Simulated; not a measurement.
# LiPb: stress in a strained cell

Aim: deform LiPb (equal xx and yy strain of +2 %) and compute stress, forces and field gradients with LAPW, PAW and all-electron datasets made for the crystal.

Computed with an electronic-structure code (DFT PBEsol, scalar-relativistic, unless a step's input says otherwise).

## 1. Starting point

The structure is trigonal, space group R-3m (No. 166). The conventional cell has a = 4.987 Å, b = 4.987 Å, c = 6.188 Å, α = 90.00°, β = 90.00°, γ = 120.00°. Li (site symmetry -3m) has 8 Pb at 3.06 to 3.09 Å as nearest neighbours. Pb (site symmetry -3m) is surrounded by 8 Li at 3.06 to 3.09 Å.

As a file:

```cif
data_structure
_symmetry_space_group_name_H-M 'P 1'
_symmetry_Int_Tables_number 1
_cell_length_a 3.5418
_cell_length_b 3.5418
_cell_length_c 3.5418
_cell_angle_alpha 89.500
_cell_angle_beta 89.500
_cell_angle_gamma 89.500
_cell_volume 44.43
loop_
_atom_site_label
_atom_site_type_symbol
_atom_site_fract_x
_atom_site_fract_y
_atom_site_fract_z
_atom_site_occupancy
Li1 Li 0.50000 0.50000 0.50000 1
Pb1 Pb 0.00000 0.00000 0.00000 1
```

Atoms are numbered in the order of the input: Li1, Pb2.

## 2. After the deformation

Space group R-3m before, R-3m after.

## 3. All-electron LAPW

Input file input.yaml:

```yaml
crystal:
  lattice:
    - [2.5433702896, 1.4684155213, 2.06267]
    - [-2.5433702896, 1.4684155213, 2.06267]
    - [0.0, -2.9368310427, 2.06267]
  atoms:
    - { symbol: Li, position: [0.5, 0.5, 0.5] }
    - { symbol: Pb, position: [0.0, 0.0, 0.0] }
kpoints:
  mp_grid: { grid: [10, 10, 10] }
  band_path:
    path:
      - [0.0, 0.0, 0.0]
      - [0.5, 0.0, 0.0]
      - [0.5, -0.5, 0.5]
      - [0.4955261129, -0.5044738871, 0.4955261129]
      - [0.4955261129, 0.4955261129, 0.4955261129]
      - [0.0, 0.0, 0.0]
      - [0.5, -0.5, 0.0]
    npoints: 5
scf:
  occupations: { method: fermi_dirac, width: 0.03 }
hamiltonian:
  xc: pbesol
  pseudopotentials: { kind: all_electron, lapw: { basis_error: 0.001 } }
output:
  forces: true
  stress: true
  eigenvalues: true
```

On the command line:

```bash
> dft run input.yaml --threads 1 --pin off --max-ram 3072MiB --backend cpu --events-out ev --progress --plain --runs-dir out
```

What it wrote (excerpt; [...] marks lines left out):

```text
LAPW: plane waves up to 6.158 Å⁻¹, error target 1.0e-3 eV per atom; small_component_spin mean_spin; Li in spheres of 1.300 Å, 3 of its electrons in bands, Dirac shells []; Pb in spheres of 1.794 Å, 36 of its electrons in bands, Dirac shells []
[...]
Pseudopotentials: kind: all_electron
Pseudopotential: Li, LAPW, valence charge 3, Koelling and Harmon's equation, gaussian nucleus
Pseudopotential: Pb, LAPW, valence charge 36, Koelling and Harmon's equation, gaussian nucleus
Functional definition: PBEsol
[...]
Crystal: 2 atoms, lattice volume = 46.221 Å³
Basis set: ecut = 144.47346507498344 eV, 179 PW (Γ), exchange–correlation at level 2
Bands: 24, of which v1, the nominal top of the filled ones, is band 20 counted from 1 (19 counted from 0)
Symmetry: 12 space group operations
Space group: R-3m (ITA 166), of the structure as read, at distance tolerance 3.6e-5 Å
k-points: 116 of 1000
[...]
SCF iter   1: F=—  HF=-568118.787615 eV  |F-HF|=—  |Δ(HF+E_count)|=         —  Δρ=3.26e-3  dr2=4.16e-3  ethr=1.07e-5  ⟨swp⟩=3.8  Hψ=18898  notcnv=0
[...]
SCF iter   8: F=-568118.735281 eV  HF=-568118.735281 eV  |F-HF|=8.96e-9  |Δ(HF+E_count)|=   3.62e-8  Δρ=6.37e-6  dr2=3.77e-8  ethr=1.30e-9  ⟨swp⟩=2.0  Hψ=8073  notcnv=0
[...]
NSCF: frozen V_eff on 31 k-points
SCF converged after 8 iterations
Free energy (F): -568118.735281 eV
[...]
E sigma→0 (E₀):  -568118.734115 eV
Entropy (-TS):   -0.002332 eV (-1.166 meV/atom)
Fermi energy:    10.582178 eV
[...]
--- Forces (eV/Å), atoms counted from 1 ---
  atom   1  Li     0.00000000     0.00000000     0.00000000
  atom   2  Pb     0.00000000     0.00000000     0.00000000
[...]
--- Stress (GPa, compression-positive) ---
       -2.208214      -0.000000       0.000000
       -0.000000      -2.208214      -0.000000
        0.000000      -0.000000      -2.068081
  P = ⅓ Tr σ = -2.1615 GPa (-21.615 kbar)
--- Band table (eV; the first three rows and the last of 116) ---
  k-point 0: bands = ["-128.7218", "-117.7818", "-117.7809", "-117.7798", "-117.7798", "-117.7789", "-117.7788", "-117.7788", "-70.4982", "-70.4982", "-70.4965", "-35.4045", "-6.1362", "-6.1362", "-5.9219", "-5.9219", "-5.9219", "0.3661", "12.8489", "12.8958", "12.8958", "15.7282", [...]
[...]
```

Run time: 15 s. Hardware: 1 thread of Intel Xeon Platinum 8375C at 2.90GHz (Ice Lake), shared host; peak memory 0.41 GiB.

Result: pressure -2.16 GPa; no gap.

## 4. PAW with frozen cores

Input file input.yaml:

```yaml
crystal:
  lattice:
    - [2.5433702896, 1.4684155213, 2.06267]
    - [-2.5433702896, 1.4684155213, 2.06267]
    - [0.0, -2.9368310427, 2.06267]
  atoms:
    - { symbol: Li, position: [0.5, 0.5, 0.5] }
    - { symbol: Pb, position: [0.0, 0.0, 0.0] }
kpoints:
  mp_grid: { grid: [10, 10, 10] }
scf:
  occupations: { method: fermi_dirac, width: 0.03 }
hamiltonian:
  xc: pbesol
  pseudopotentials: { kind: paw }
output:
  forces: true
  stress: true
  eigenvalues: true
  efg: { contact_densities: true }
  write_density: true
  write_potential: true
  elf: true
  volumetric_format: npy
```

On the command line:

```bash
> dft run input.yaml --threads 1 --pin off --max-ram 3072MiB --backend cpu --events-out ev --progress --plain --runs-dir out
```

What it wrote:

```text
Pb: output.efg is read without spin–orbit coupling, which moves field gradients at and beside such atoms by some per cent and up to a factor of two; PAW files take it under magnetization.noncollinear and magnetization.spin_orbit
Engine: dft
Pseudopotentials: kind: paw
Pseudopotential: Li, paw, valence charge 3, recommended cutoff 420 eV (normal)
Pseudopotential: Pb, paw, valence charge 14, recommended cutoff 420 eV (normal)
[... 1 set-up line as earlier in the session ...]
  exchange = pbesol_x
  correlation = pbesol_c
Crystal: 2 atoms, lattice volume = 46.221 Å³
Basis set: ecut = 420 eV, 907 PW (Γ), exchange–correlation on 48×48×48 points (8 copies of the dense FFT grid, shifted against one another)
Bands: 13, of which v1, the nominal top of the filled ones, is band 9 counted from 1 (8 counted from 0)
[... 2 set-up lines as earlier in the session ...]
k-points: 116 of 1000
Non-local potential: Li, projectors of the file, l = 0: 3, l = 1: 2, l = 2: 1
Non-local potential: Pb, projectors of the file, l = 0: 2, l = 1: 2, l = 2: 2, l = 3: 2
PAW form: soft (Blöchl's): semilocal exchange-correlation on the pseudo side does not see the compensation charge
PAW frozen core: Pb, regenerated for the run's functional, and the local potential with it (the file was generated under x = pbe(κ = 0.804, μ = 0.2195149727645171), c = pbe(β = 0.06672455060314922))
PAW one-centre angular grid: Li, 110 points (default); XC on 64 Gauss nodes
PAW one-centre angular grid: Pb, 590 points (default); XC on 64 Gauss nodes
Initial density: superposition of atomic densities (neutral atoms: chi_scale 0, normalization atom), corrected by the library's trained network
Initial wavefunctions: pseudopotential atomic-orbital guess
Functional: x = pbesol(κ = 0.804, μ = 0.12345679012345678), c = pbesol(β = 0.046)
SCF iter   1: F=—  HF=-11958.516570 eV  |F-HF|=—  |Δ(HF+E_count)|=         —  Δρ=1.93e-3  dr2=1.01e-3  ethr=1.77e-3  ⟨swp⟩=6.1  Hψ=8622  notcnv=0
preconditioner: auto → none  [metal: Δε(μ)=0.038 eV  Ē_g=17.552 eV  σ=0.030 eV  W_gap=0.31  n_scr=6 (ndim 8)  ℏωp=21.2 eV  f_vac=0.000  D(μ)=0.81/eV (n_scr^D=6)  sad-step TF]
SCF iter   2: F=—  HF=-11958.515242 eV  |F-HF|=—  |Δ(HF+E_count)|=   1.33e-3  Δρ=1.00e-3  dr2=3.62e-4  ethr=5.95e-6  ⟨swp⟩=2.1  Hψ=3702  notcnv=0  defer=18
SCF iter   3: F=—  HF=-11958.515114 eV  |F-HF|=—  |Δ(HF+E_count)|=   1.27e-4  Δρ=4.95e-4  dr2=1.73e-4  ethr=2.13e-6  ⟨swp⟩=2.0  Hψ=2701  notcnv=0  defer=18
SCF iter   4: F=—  HF=-11958.515032 eV  |F-HF|=—  |Δ(HF+E_count)|=   8.20e-5  Δρ=1.14e-4  dr2=1.15e-5  ethr=1.02e-6  ⟨swp⟩=2.3  Hψ=2328  notcnv=0  defer=18
SCF iter   5: F=—  HF=-11958.515030 eV  |F-HF|=—  |Δ(HF+E_count)|=   2.16e-6  Δρ=2.18e-5  dr2=4.06e-7  ethr=6.76e-8  ⟨swp⟩=2.0  Hψ=2333  notcnv=0  defer=18
SCF iter   6: F=—  HF=-11958.515030 eV  |F-HF|=—  |Δ(HF+E_count)|=   4.12e-8  Δρ=1.24e-5  dr2=1.56e-7  ethr=5.88e-10  ⟨swp⟩=9.8  Hψ=9339  notcnv=0
SCF iter   7: F=-11958.515030 eV  HF=-11958.515030 eV  |F-HF|=1.20e-8  |Δ(HF+E_count)|=   6.56e-8  Δρ=3.44e-6  dr2=1.24e-8  ethr=5.88e-10  ⟨swp⟩=7.9  Hψ=7259  notcnv=0
SCF 1 converged in 7 iterations: F = -11958.515030 eV  dr2 = 1.24e-8
SCF converged after 7 iterations
Free energy (F): -11958.515030 eV
Harris-Foulkes:  -11958.515030 eV  (|F-HF|=1.20e-8)
Internal energy: -11958.512695 eV  (E = F + TS)
E sigma→0 (E₀):  -11958.513862 eV
Entropy (-TS):   -0.002335 eV (-1.168 meV/atom)
Fermi energy:    7.545774 eV
--- Per-component energies (eV) ---
  E_band       = -150.866870
  E_kinetic    = 311.319056
  E_local      = -1275.844534  (includes V_loc(G=0)·N_el)
  E_nonlocal   = 318.293110
  E_hartree    = 495.346795
  E_xc         = -229.066316
  E_vxc        = -145.908018  (∫ρ·V_xc dr)
  E_paw        = -10276.580146  (= ΣΔE_a)
  E_vpaw       = -349.424129  (= ΣTr[D̂ρ^β])
  E_aug_tail   = 0.000054  (compensation charges beyond the density's cutoff)
  E_ewald      = -1302.042830
  E_core_change = 0.062117  (= ΣΔE_core)
  E_smearing   = -0.002335  (= −TS)
  E_closure    = -0.000000  (closes the sum)
  Σ components = -11958.515030   (vs F -11958.515030, Δ=0.00e0)
--- Forces (eV/Å), atoms counted from 1 ---
  atom   1  Li     0.00000000     0.00000000     0.00000000
  atom   2  Pb     0.00000000    -0.00000000     0.00000000
  max |Σ_I F_I| component: 3.94e-31 eV/Å
--- Stress (GPa, compression-positive) ---
       -2.207002       0.000000       0.000000
       -0.000000      -2.207002      -0.000000
        0.000000      -0.000000      -2.066783
  P = ⅓ Tr σ = -2.1603 GPa (-21.603 kbar)
--- PAW observables at the nuclei: V_zz in 10²¹ V/m², potentials from the cell's mean, atoms counted from 1 ---
  atom   1  Li V_zz =    -0.001507   η = 0.0000   by run symmetry: allowed
            electrostatic potential = -170.350385 V   contact ρ = 92.971952 e/Å³
  atom   2  Pb V_zz =    -1.622854   η = 0.0000   by run symmetry: allowed
            electrostatic potential = -17477.346659 V   contact ρ = 16511592.345093 e/Å³
--- Band table (eV; the first three rows and the last of 116) ---
  k-point 0: bands = ["-38.4227", "-9.1714", "-9.1714", "-8.9571", "-8.9571", "-8.9570", "-2.6705", "9.8127", "9.8595", "9.8595", "12.6891", "13.9463", "13.9463"]
  k-point 1: bands = ["-38.4226", "-9.1702", "-9.1528", "-8.9636", "-8.9636", "-8.9565", "-2.5761", "8.7784", "9.9595", "9.9900", "12.9356", "14.0322", "14.9762"]
  k-point 2: bands = ["-38.4223", "-9.1671", "-9.1041", "-8.9806", "-8.9805", "-8.9550", "-2.3020", "7.0378", "10.3410", "10.3709", "13.0716", "14.2900", "17.1471"]
  k-point 115: bands = ["-38.4197", "-9.1045", "-9.1045", "-9.1035", "-8.8422", "-8.8422", "1.7352", "7.0531", "7.0531", "7.1048", "10.1166", "10.1166", "10.1708"]
```

Run time: 6 s. Hardware: 1 thread of Intel Xeon Platinum 8375C at 2.90GHz (Ice Lake), shared host; peak memory 0.46 GiB.

Result: pressure -2.16 GPa; no gap; Vzz Li1 0 (by symmetry or below 0.004), Pb2 -1.62 (η = 0.00) (10²¹ V/m²).

The fields are shown in the conventional cell of this run's space group, carried over from its grid by interpolation.

Density in a lattice plane of the grid's cell (edges 5.09 and 6.19 Å, at 0.000 of the third edge), which holds Li and Pb.

Values in e/Å³, 12 rows by 10 columns:
```
 4.39  2.12  0.41  0.12  0.07  0.06  0.07  0.12  0.41  2.12
 0.63  0.41  0.17  0.09  0.08  0.08  0.08  0.09  0.17  0.41
 0.13  0.11  0.09  0.09  0.11  0.13  0.11  0.09  0.09  0.11
 0.06  0.06  0.06  0.09  0.13  0.16  0.13  0.09  0.06  0.06
 1.19  0.16  0.06  0.08  0.12  0.14  0.12  0.08  0.06  0.16
 9.42  1.28  0.06  0.08  0.11  0.12  0.11  0.08  0.06  1.28
 1.19  0.16  0.06  0.08  0.12  0.14  0.12  0.08  0.06  0.16
 0.06  0.06  0.06  0.09  0.13  0.16  0.13  0.09  0.06  0.06
 0.13  0.11  0.09  0.09  0.11  0.13  0.11  0.09  0.09  0.11
 0.63  0.41  0.17  0.09  0.08  0.08  0.08  0.09  0.17  0.41
 4.39  2.12  0.41  0.12  0.07  0.06  0.07  0.12  0.41  2.12
10.38  4.49  0.65  0.14  0.07  0.05  0.07  0.14  0.65  4.49
```
Columns run along the first of these edges and rows up along the second, over one cell in 10 and 12 even steps from the bottom left corner. Atoms in the plane (fractional): Li at (1.00, 0.50), Pb at (0.00, 0.00).

ELF in the same plane.

Ten even steps from ' ' (0.00) to '@' (1.00):
```
    ::----------::::::::::----------::  
::::----------::::::::::::::----------::
------------::::::::--::::::::----------
----------::::::----------::::::--------
--------::::::--------------::::::------
::::::::::::------------------::::::::::
      ..::::------------------::::..    
::..    ..::::--------------::::..    ..
@@%%::    ::::::::::::::::::::::    ::%%
@@@@++    ::::::::::::::::::::::    ++@@
@@%%::    ::::::::::::::::::::::    ::%%
::..    ..::::--------------::::..    ..
      ..::::------------------::::..    
::::::::::::------------------::::::::::
--------::::::--------------::::::------
----------::::::----------::::::--------
------------::::::::--::::::::----------
::::----------::::::::::::::----------::
    ::----------::::::::::----------::  
    ..----------::::::::::----------..  
```
Columns run along the first of these edges and rows up along the second, over one cell in 20 and 20 even steps from the bottom left corner. Atoms in the plane (fractional): Li at (1.00, 0.50), Pb at (0.00, 0.00).

Both are smooth fields of the valence electrons: close to the nuclei they are not physical.

## 5. Datasets made for this crystal

input.yaml, as its differences from that of step 4:

```diff
@@ -14,3 +14,3 @@
   xc: pbesol
-  pseudopotentials: { kind: paw }
+  pseudopotentials: { kind: all_electron, datasets: crystal }
 output:
@@ -20,5 +20 @@
   efg: { contact_densities: true }
-  write_density: true
-  write_potential: true
-  elf: true
-  volumetric_format: npy
```

On the command line:

```bash
> dft run input.yaml --threads 1 --pin off --max-ram 3072MiB --backend cpu --events-out ev --progress --plain --runs-dir out
```

What it wrote (excerpt; [...] marks lines left out):

```text
[...]
band count auto-derived: 14 (N_el = 15.0; filled up to band 8; 12 by the electrons, moments and atoms)
Pb: output.efg is read without spin–orbit coupling, which moves field gradients at and beside such atoms by some per cent and up to a factor of two; PAW files take it under magnetization.noncollinear and magnetization.spin_orbit
[...]
[... 1 set-up line as earlier in the session ...]
Pseudopotential: Li, paw, valence charge 1, recommended cutoff 260 eV (normal), Koelling and Harmon's equation, gaussian nucleus
Pseudopotential: Pb, paw, valence charge 14, recommended cutoff 260 eV (normal), Koelling and Harmon's equation, gaussian nucleus
[... 1 set-up line as earlier in the session ...]
[...]
Crystal: 2 atoms, lattice volume = 46.221 Å³
Basis set: ecut = 260 eV, 461 PW (Γ), exchange–correlation on 40×40×40 points (8 copies of the dense FFT grid, shifted against one another)
[...]
--- Forces (eV/Å), atoms counted from 1 ---
  atom   1  Li     0.00000000    -0.00000000     0.00000000
  atom   2  Pb    -0.00000000     0.00000000     0.00000000
[...]
--- Stress (GPa, compression-positive) ---
       -2.209544      -0.000000      -0.000000
        0.000000      -2.209544      -0.000000
        0.000000      -0.000000      -2.069524
  P = ⅓ Tr σ = -2.1629 GPa (-21.629 kbar)
--- PAW observables at the nuclei: V_zz in 10²¹ V/m², potentials from the cell's mean, atoms counted from 1 ---
  atom   1  Li V_zz =    -0.002169   η = 0.0000   by run symmetry: allowed
            electrostatic potential = -170.133363 V   contact ρ = 92.977360 e/Å³
  atom   2  Pb V_zz =    -1.623763   η = 0.0000   by run symmetry: allowed
            electrostatic potential = -17474.259627 V   contact ρ = 16500117.566926 e/Å³
--- Band table (eV; the first three rows and the last of 116) ---
  k-point 0: bands = ["-6.1362", "-6.1362", "-5.9218", "-5.9217", "-5.9217", "0.3661", "12.8489", "12.8958", "12.8958", "15.7283", "16.9821", "16.9821"]
[...]
```

Run time: 10 s. Hardware: 1 thread of Intel Xeon Platinum 8375C at 2.90GHz (Ice Lake), shared host; peak memory 0.49 GiB.

Result: pressure -2.16 GPa; no gap; Vzz Li1 0 (by symmetry or below 0.004), Pb2 -1.62 (η = 0.00) (10²¹ V/m²).

## 6. Stress and forces compared

Stress (GPa, compression positive):

```csv
method,xx,yy,zz,yz,xz,xy
LAPW,-2.21,-2.21,-2.07,0.00,0.00,0.00
PAW,-2.21,-2.21,-2.07,0.00,0.00,0.00
crystal datasets,-2.21,-2.21,-2.07,0.00,0.00,0.00
```

```
          method  pressure (GPa)  Vzz Pb2 (10²¹ V/m²)  SCF cycles, all passes
            LAPW           -2.16                    –                       8
             PAW           -2.16                -1.62                       7
crystal datasets           -2.16                -1.62                       8
```

## 7. What came out

| quantity | value |
| --- | --- |
| pressure | LAPW -2.16, PAW -2.16, crystal datasets -2.16 GPa |
| largest shear or deviatoric stress (LAPW) | 0.09 GPa |

The largest part of the stress beyond the pressure is 0.09 GPa in size, in the zz component; the atoms are carried along and not relaxed. No run of the undeformed cell stands beside it, so the pressure holds what the given cell had before the change. PAW: stress within 0.01 GPa of LAPW. Crystal datasets: stress within 0.01 GPa of LAPW. Spin-orbit coupling is left out, though the cell holds Pb; in elements this heavy it can shift bands and gaps by tenths of an eV.
